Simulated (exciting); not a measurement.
# RuRh: single point with PBEsol

RuRh:

```
Rh Ru
1.0
     2.70942    0.00000    0.00000
    -1.35471    2.34642    0.00000
     0.00000    0.00000    4.29837
Rh Ru
1 1
Direct
  0.64556 0.34911 0.99522
  0.00491 0.99888 0.50033
```

The cell comes from a database or a generator and needn't be the stable form of this composition.

The cell isn't the ideal one: atoms moved at random, drawn with an rms of 0.05 Å.

- Program: exciting sodium
- Task: single point
- Functional: PBEsol
- Potentials or basis: all-electron LAPW+lo, shipped species files, valence relativity iora*
- rgkmax: 9
- k mesh: 11 × 11 × 6
- Occupations: fermi-dirac, width 0.05 eV
- Spin: no spin polarisation

```yaml
Largest_force: 0.691 eV/Å
Band_gap_on_the_k_mesh: none (metal or under the smearing width)
All_electrons_inside_the_program's_atomic_spheres: Rh 43.22; Ru 42.02 (radii Rh 2.3, Ru 2.3 bohr)
```

Forces on the atoms (eV/Å):
```
Rh   0.594 -0.258  0.240
Ru  -0.594  0.258 -0.240
```

Levels at points of the mesh, in eV from the Fermi level:
```tsv
k point	band 14	band 15	band 16	band 17	band 18	band 19
(0.00, 0.00, 0.00)	-2.25	-2.19	-2.08	-1.66	0.32	0.90
(0.00, 0.00, 0.50)	-3.03	-2.90	-2.85	-0.51	-0.29	0.18
```

It took 12 min on 1 thread of Arm Neoverse V1 (shared host), peak memory 0.15 GiB.

Caveat: the log's total energy holds no entropy term; the free energy is that total less TS from the occupations.
